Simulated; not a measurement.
**Molecular dynamics of Li7Br8, charge -1**

The input (input.yaml):

```yaml
accuracy: low
crystal:
  lattice:
    - [0.0, 5.556313, 5.556313]
    - [5.556313, 0.0, 5.556313]
    - [5.556313, 5.556313, 0.0]
  atoms:
    - { symbol: Li, position: [0.0, 0.0, 0.0] }
    - { symbol: Br, position: [0.25, 0.25, 0.25] }
    - { symbol: Li, position: [0.0, 0.0, 0.5] }
    - { symbol: Br, position: [0.25, 0.25, 0.75] }
    - { symbol: Li, position: [0.0, 0.5, 0.0] }
    - { symbol: Br, position: [0.25, 0.75, 0.25] }
    - { symbol: Li, position: [0.0, 0.5, 0.5] }
    - { symbol: Br, position: [0.25, 0.75, 0.75] }
    - { symbol: Li, position: [0.5, 0.0, 0.0] }
    - { symbol: Br, position: [0.75, 0.25, 0.25] }
    - { symbol: Li, position: [0.5, 0.0, 0.5] }
    - { symbol: Br, position: [0.75, 0.25, 0.75] }
    - { symbol: Li, position: [0.5, 0.5, 0.0] }
    - { symbol: Br, position: [0.75, 0.75, 0.25] }
    - { symbol: Br, position: [0.75, 0.75, 0.75] }
total_charge: -1
basis:
  ecutwfc: 420.0
kpoints:
  mp_grid: { grid: [2, 2, 2] }
hamiltonian:
  xc: pbe
  dispersion: d3bj
scf:
  occupations: { method: fermi_dirac, width: 0.05 }
  lower_state_search: "off"
md:
  timestep: 1
  n_steps: 190
  ensemble: nvt_langevin
  temperature: 500.0
  initial_velocities: maxwell_boltzmann
  seed: 3085
  friction: 0.005
```

Command:

```bash
$ dft run input.yaml --threads 1 --pin off --max-ram 3072MiB --backend cpu --events-out ev --progress --plain --runs-dir out
```

It starts from an unrelaxed structure (largest force component 0.21 eV/Å).

Output, in part (step lines):

```
md step     0: t =     0.00 fs  T =   466.7 K  F+E_penalty+E_count = -23720.65453879 eV  E_kin = 0.904820 eV  (8 SCF iters)
md step     1: t =     1.00 fs  T =   452.7 K  F+E_penalty+E_count = -23720.65288351 eV  E_kin = 0.877689 eV  (5 SCF iters)
md step     2: t =     2.00 fs  T =   445.0 K  F+E_penalty+E_count = -23720.65054801 eV  E_kin = 0.862781 eV  (5 SCF iters)
md step     3: t =     3.00 fs  T =   448.2 K  F+E_penalty+E_count = -23720.64747477 eV  E_kin = 0.869027 eV  (5 SCF iters)
md step     4: t =     4.00 fs  T =   456.2 K  F+E_penalty+E_count = -23720.64359062 eV  E_kin = 0.884446 eV  (5 SCF iters)
md step     5: t =     5.00 fs  T =   455.2 K  F+E_penalty+E_count = -23720.63892740 eV  E_kin = 0.882544 eV  (4 SCF iters)
md step     6: t =     6.00 fs  T =   466.3 K  F+E_penalty+E_count = -23720.63352069 eV  E_kin = 0.904072 eV  (4 SCF iters)
md step     7: t =     7.00 fs  T =   440.9 K  F+E_penalty+E_count = -23720.62752900 eV  E_kin = 0.854800 eV  (4 SCF iters)
[... lines left out ...]
md step   189: t =   189.00 fs  T =   387.8 K  F+E_penalty+E_count = -23720.05338685 eV  E_kin = 0.751889 eV  (4 SCF iters)
md step   190: t =   190.00 fs  T =   387.0 K  F+E_penalty+E_count = -23720.05830211 eV  E_kin = 0.750302 eV  (6 SCF iters)
```

The steps, from the saved trajectory:

```csv
time (fs),T (K),potential energy less start (eV)
0.0,467,0.000
6.0,466,0.021
12.0,437,0.064
18.0,367,0.128
24.0,383,0.219
30.0,321,0.332
36.0,293,0.443
42.0,257,0.540
48.0,259,0.618
54.0,229,0.659
60.0,243,0.671
66.0,270,0.654
72.0,299,0.636
78.0,374,0.627
84.0,336,0.623
90.0,314,0.609
96.0,316,0.590
102.0,321,0.574
108.0,355,0.565
114.0,325,0.570
120.0,311,0.575
126.0,301,0.578
132.0,323,0.586
138.0,357,0.589
144.0,356,0.590
150.0,398,0.604
156.0,384,0.639
162.0,365,0.683
168.0,357,0.713
174.0,352,0.716
180.0,337,0.676
186.0,348,0.621
```

The run went to its last step. The mean temperature of the second half is 31 % below the set value. A run of 0.19 ps of so small a system gives no equilibrium averages. Limits of this set-up: low accuracy level, charged cell in a uniform background, uncorrected.

Mean squared displacements from the first frame to the last, about the centre of mass: Li 0.17 Å², Br 0.07 Å².

Last frame:

```xyz
15
Lattice="0.0000 5.5563 5.5563 5.5563 0.0000 5.5563 5.5563 5.5563 0.0000" Properties=species:S:1:pos:R:3
Li -0.251 0.159 -0.406
Br 2.531 2.785 2.931
Li 2.863 2.793 -0.280
Br 5.546 5.446 2.754
Li 3.116 0.143 2.959
Br 5.736 2.691 5.451
Li 5.434 2.839 2.556
Br 8.349 5.806 5.570
Li -0.027 2.858 2.412
Br 2.768 5.435 5.524
Li 3.216 5.274 3.108
Br 5.212 8.630 5.697
Li 3.057 2.924 5.590
Br 5.755 5.457 8.260
Br 8.385 8.371 8.208
```

Time of the run: 13 min on 1 thread of Arm Neoverse V2, on a shared host, peak memory 0.67 GiB.
